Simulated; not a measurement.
# AgI: stress in a strained cell

Aim: deform AgI (zz strain of +1 %) and compute stress, forces and field gradients with LAPW, PAW and all-electron datasets made for the crystal.

Program: an electronic-structure code. Level of theory: DFT PBEsol, scalar-relativistic. These are calculated values, not measurements.

### 1 The starting structure

The structure is cubic, space group Fm-3m (No. 225). Conventional cell: a = 6.067 Å, b = 6.067 Å, c = 6.067 Å, α = 90.00°, β = 90.00°, γ = 90.00°. Ag (site symmetry m-3m) is surrounded by 6 I at 3.03 Å. Around I (site symmetry m-3m) lie 6 Ag at 3.03 Å.

Structure file:

```cif
data_structure
_symmetry_space_group_name_H-M 'P 1'
_symmetry_Int_Tables_number 1
_cell_length_a 4.2900
_cell_length_b 4.2900
_cell_length_c 4.2900
_cell_angle_alpha 60.000
_cell_angle_beta 60.000
_cell_angle_gamma 60.000
_cell_volume 55.83
loop_
_atom_site_label
_atom_site_type_symbol
_atom_site_fract_x
_atom_site_fract_y
_atom_site_fract_z
_atom_site_occupancy
Ag1 Ag 0.00000 0.00000 0.00000 1
I1 I 0.50000 0.50000 0.50000 1
```

Atoms are numbered in the order of the input: Ag1, I2.

### 2 The deformed structure

Space group Fm-3m before, I4/mmm after.

### 3 LAPW, all electrons

Contents of input.yaml:

```yaml
crystal:
  lattice:
    - [0.0, 3.0335, 3.063835]
    - [3.0335, 0.0, 3.063835]
    - [3.0335, 3.0335, 0.0]
  atoms:
    - { symbol: Ag, position: [0.0, 0.0, 0.0] }
    - { symbol: I, position: [0.5, 0.5, 0.5] }
kpoints:
  mp_grid: { grid: [8, 8, 8] }
  band_path:
    path:
      - [0.0, 0.0, 0.0]
      - [0.0, 0.5, 0.5]
      - [0.25, 0.75, 0.5]
      - [0.0, 0.5, 0.0]
      - [0.0, 0.0, 0.0]
      - [0.5, 0.5, 0.0]
      - [0.3725370062, 0.6274629938, 0.0]
      - [-0.3725370062, 0.3725370062, 0.0]
      - [0.0, 0.0, 0.0]
    npoints: 5
scf:
  occupations: { method: fermi_dirac, width: 0.01 }
hamiltonian:
  xc: pbesol
  pseudopotentials: { kind: all_electron, lapw: { basis_error: 0.00025 } }
output:
  forces: true
  stress: true
  eigenvalues: true
```

The run is started by

```
dft run input.yaml --threads 1 --pin off --max-ram 3072MiB --backend cpu --events-out ev --progress --plain --runs-dir out
```

The log of the run (excerpt; [...] marks lines left out):

```text
LAPW: plane waves up to 7.919 Å⁻¹, error target 2.5e-4 eV per atom; small_component_spin mean_spin; Ag in spheres of 1.540 Å, 19 of its electrons in bands, Dirac shells []; I in spheres of 1.493 Å, 25 of its electrons in bands, Dirac shells []
[...]
Pseudopotentials: kind: all_electron
Pseudopotential: Ag, LAPW, valence charge 19, Koelling and Harmon's equation, gaussian nucleus
Pseudopotential: I, LAPW, valence charge 25, Koelling and Harmon's equation, gaussian nucleus
Functional definition: PBEsol
[...]
Crystal: 2 atoms, lattice volume = 56.388 Å³
Basis set: ecut = 238.93823882560034 eV, 475 PW (Γ), exchange–correlation at level 2
Bands: 27, of which v1, the nominal top of the filled ones, is band 22 counted from 1 (21 counted from 0)
Symmetry: 16 space group operations
Space group: I4/mmm (ITA 139), of the structure as read, at distance tolerance 3.8e-5 Å
k-points: 59 of 512
[...]
SCF iter   1: F=—  HF=-338149.668369 eV  |F-HF|=—  |Δ(HF+E_count)|=         —  Δρ=1.02e-2  dr2=1.13e-1  ethr=2.56e-4  ⟨swp⟩=3.0  Hψ=10612  notcnv=0
[...]
SCF iter   7: F=-338149.565541 eV  HF=-338149.565541 eV  |F-HF|=1.75e-9  |Δ(HF+E_count)|=   2.44e-9  Δρ=1.27e-6  dr2=7.03e-10  ethr=2.16e-10  ⟨swp⟩=2.7  Hψ=4682  notcnv=0
[...]
NSCF: frozen V_eff on 41 k-points
SCF converged after 7 iterations
Free energy (F): -338149.565541 eV
[...]
E sigma→0 (E₀):  -338149.565541 eV
Fermi energy:    11.235710 eV
[...]
--- Forces (eV/Å), atoms counted from 1 ---
  atom   1  Ag    -0.00000000     0.00000000     0.00000000
  atom   2  I     -0.00000000     0.00000000     0.00000000
[...]
--- Stress (GPa, compression-positive) ---
       -1.975992       0.000000       0.000000
        0.000000      -1.975992      -0.000000
        0.000000      -0.000000      -2.209814
  P = ⅓ Tr σ = -2.0539 GPa (-20.539 kbar)
--- Band table (eV; the first three rows and the last of 59) ---
  k-point 0: bands = ["-163.8517", "-110.9168", "-110.9168", "-110.9127", "-79.5828", "-43.1258", "-43.1258", "-43.1229", "-33.8295", "-33.8281", "-33.8245", "-33.8244", "-33.8244", "-2.1220", "7.6631", "7.6736", "7.7009", "7.7221", "7.7221", "9.5511", "9.5511", "9.5898", "11.8369", [...]
[...]
```

Wall time 13 s (1 thread of Intel Xeon 6975P-C (Granite Rapids), shared host); peak memory 0.5 GiB.

This run gives: pressure -2.05 GPa; gap 0.48 eV, indirect from N to X.

### 4 PAW with frozen cores

Contents of input.yaml:

```yaml
crystal:
  lattice:
    - [0.0, 3.0335, 3.063835]
    - [3.0335, 0.0, 3.063835]
    - [3.0335, 3.0335, 0.0]
  atoms:
    - { symbol: Ag, position: [0.0, 0.0, 0.0] }
    - { symbol: I, position: [0.5, 0.5, 0.5] }
kpoints:
  mp_grid: { grid: [8, 8, 8] }
scf:
  occupations: { method: fermi_dirac, width: 0.01 }
hamiltonian:
  xc: pbesol
  pseudopotentials: { kind: paw }
output:
  forces: true
  stress: true
  eigenvalues: true
  efg: { contact_densities: true }
```

The run is started by

```
dft run input.yaml --threads 1 --pin off --max-ram 3072MiB --backend cpu --events-out ev --progress --plain --runs-dir out
```

The log of the run (excerpt; [...] marks lines left out):

```text
Ag, I: output.efg is read without spin–orbit coupling, which moves field gradients at and beside such atoms by some per cent and up to a factor of two; PAW files take it under magnetization.noncollinear and magnetization.spin_orbit
[...]
Pseudopotentials: kind: paw
Pseudopotential: Ag, paw, valence charge 19, recommended cutoff 420 eV (normal)
Pseudopotential: I, paw, valence charge 17, recommended cutoff 420 eV (normal)
[... 1 set-up line as earlier in the session ...]
[...]
Crystal: 2 atoms, lattice volume = 56.388 Å³
Basis set: ecut = 420 eV, 1091 PW (Γ), exchange–correlation on 60×60×60 points (8 copies of the dense FFT grid, shifted against one another)
Bands: 22, of which v1, the nominal top of the filled ones, is band 18 counted from 1 (17 counted from 0)
[... 2 set-up lines as earlier in the session ...]
k-points: 59 of 512
[...]
SCF converged after 6 iterations
Free energy (F): -14954.800651 eV
[...]
E sigma→0 (E₀):  -14954.800651 eV
Fermi energy:    9.650523 eV
[...]
--- Forces (eV/Å), atoms counted from 1 ---
  atom   1  Ag    -0.00000000     0.00000000     0.00000000
  atom   2  I      0.00000000     0.00000000     0.00000000
[...]
--- Stress (GPa, compression-positive) ---
       -1.983801       0.000000       0.000000
        0.000000      -1.983801       0.000000
        0.000000       0.000000      -2.217523
  P = ⅓ Tr σ = -2.0617 GPa (-20.617 kbar)
--- PAW observables at the nuclei: V_zz in 10²¹ V/m², potentials from the cell's mean, atoms counted from 1 ---
  atom   1  Ag V_zz =    +0.408029   η = 0.0000   by run symmetry: allowed
            electrostatic potential = -7476.512204 V   contact ρ = 946948.937502 e/Å³
  atom   2  I  V_zz =    -1.458126   η = 0.0000   by run symmetry: allowed
            electrostatic potential = -8890.234276 V   contact ρ = 1601691.784011 e/Å³
--- Band table (eV; the first three rows and the last of 59) ---
[... band rows left out ...]
[...]
```

Wall time 3.9 s (1 thread of Intel Xeon 6975P-C (Granite Rapids), shared host); peak memory 0.48 GiB.

This run gives: pressure -2.06 GPa; gap on the k mesh 0.48 eV; Vzz Ag1 0.41 (η = 0.00), I2 -1.46 (η = 0.00) (10²¹ V/m²).

### 5 All-electron PAW on datasets made for the crystal

input.yaml, as its differences from that of step 4:

```diff
@@ -14,3 +14,3 @@
   xc: pbesol
-  pseudopotentials: { kind: paw }
+  pseudopotentials: { kind: all_electron, datasets: crystal }
 output:
```

The run is started by

```
dft run input.yaml --threads 1 --pin off --max-ram 3072MiB --backend cpu --events-out ev --progress --plain --runs-dir out
```

The log of the run (excerpt; [...] marks lines left out):

```text
[...]
Ag, I: output.efg is read without spin–orbit coupling, which moves field gradients at and beside such atoms by some per cent and up to a factor of two; PAW files take it under magnetization.noncollinear and magnetization.spin_orbit
[...]
[... 1 set-up line as earlier in the session ...]
Pseudopotential: Ag, paw, valence charge 19, recommended cutoff 240 eV (normal), Koelling and Harmon's equation, gaussian nucleus
Pseudopotential: I, paw, valence charge 17, recommended cutoff 240 eV (normal), Koelling and Harmon's equation, gaussian nucleus
[... 1 set-up line as earlier in the session ...]
[...]
Crystal: 2 atoms, lattice volume = 56.388 Å³
Basis set: ecut = 240 eV, 491 PW (Γ), exchange–correlation on 48×48×48 points (8 copies of the dense FFT grid, shifted against one another)
Bands: 13, of which v1, the nominal top of the filled ones, is band 9 counted from 1 (8 counted from 0)
[...]
  atom   1  Ag    -0.00000000     0.00000000    -0.00000000
  atom   2  I      0.00000000     0.00000000     0.00000000
[...]
--- Stress (GPa, compression-positive) ---
       -1.976669       0.000000       0.000000
        0.000000      -1.976669       0.000000
        0.000000       0.000000      -2.210507
  P = ⅓ Tr σ = -2.0546 GPa (-20.546 kbar)
  It holds what live shells' own plane waves past their cutoff add
--- PAW observables at the nuclei: V_zz in 10²¹ V/m², potentials from the cell's mean, atoms counted from 1 ---
  atom   1  Ag V_zz =    +0.411993   η = 0.0000   by run symmetry: allowed
            electrostatic potential = -7474.567604 V   contact ρ = 946942.591331 e/Å³
  atom   2  I  V_zz =    -1.471855   η = 0.0000   by run symmetry: allowed
            electrostatic potential = -8888.227538 V   contact ρ = 1601485.868278 e/Å³
--- Band table (eV; the first three rows and the last of 59) ---
  k-point 0: bands = ["-2.1220", "7.6630", "7.6735", "7.7010", "7.7221", "7.7221", "9.5511", "9.5511", "9.5897", "11.8369", "19.0508"]
[...]
```

Wall time 6.6 s (1 thread of Intel Xeon 6975P-C (Granite Rapids), shared host); peak memory 0.56 GiB.

In short: pressure -2.05 GPa; gap on the k mesh 0.48 eV; Vzz Ag1 0.41 (η = 0.00), I2 -1.47 (η = 0.00) (10²¹ V/m²).

### 6 Side by side

Stress (GPa, compression positive):

| method | xx | yy | zz | yz | xz | xy |
| --- | --- | --- | --- | --- | --- | --- |
| LAPW | -1.98 | -1.98 | -2.21 | 0.00 | 0.00 | 0.00 |
| PAW | -1.98 | -1.98 | -2.22 | 0.00 | 0.00 | 0.00 |
| crystal datasets | -1.98 | -1.98 | -2.21 | 0.00 | 0.00 | 0.00 |

```
          method  pressure (GPa)  gap on the k mesh (eV)  Vzz Ag1 (10²¹ V/m²)  Vzz I2 (10²¹ V/m²)  SCF cycles, all passes
            LAPW           -2.05                    0.48                    –                   –                       7
             PAW           -2.06                    0.48                 0.41               -1.46                       6
crystal datasets           -2.05                    0.48                 0.41               -1.47                       8
```

### 7 Summary of results

| quantity | value |
| --- | --- |
| pressure | LAPW -2.05, PAW -2.06, crystal datasets -2.05 GPa |
| largest shear or deviatoric stress (LAPW) | 0.16 GPa |

**Reading.** The largest part of the stress beyond the pressure is 0.16 GPa in size, in the zz component; the atoms are carried along and not relaxed. No run of the undeformed cell stands beside it, so the pressure holds what the given cell had before the change. PAW: stress within 0.01 GPa of LAPW. Crystal datasets: stress within 0.01 GPa of LAPW. Spin-orbit coupling is left out, though the cell holds I; in elements this heavy it can shift bands and gaps by tenths of an eV.

These are semilocal Kohn-Sham gaps, which aren't the measured quantity. Such gaps usually fall short of the measured ones; spin-orbit coupling, left out here, narrows gaps with I, so the two errors partly cancel.
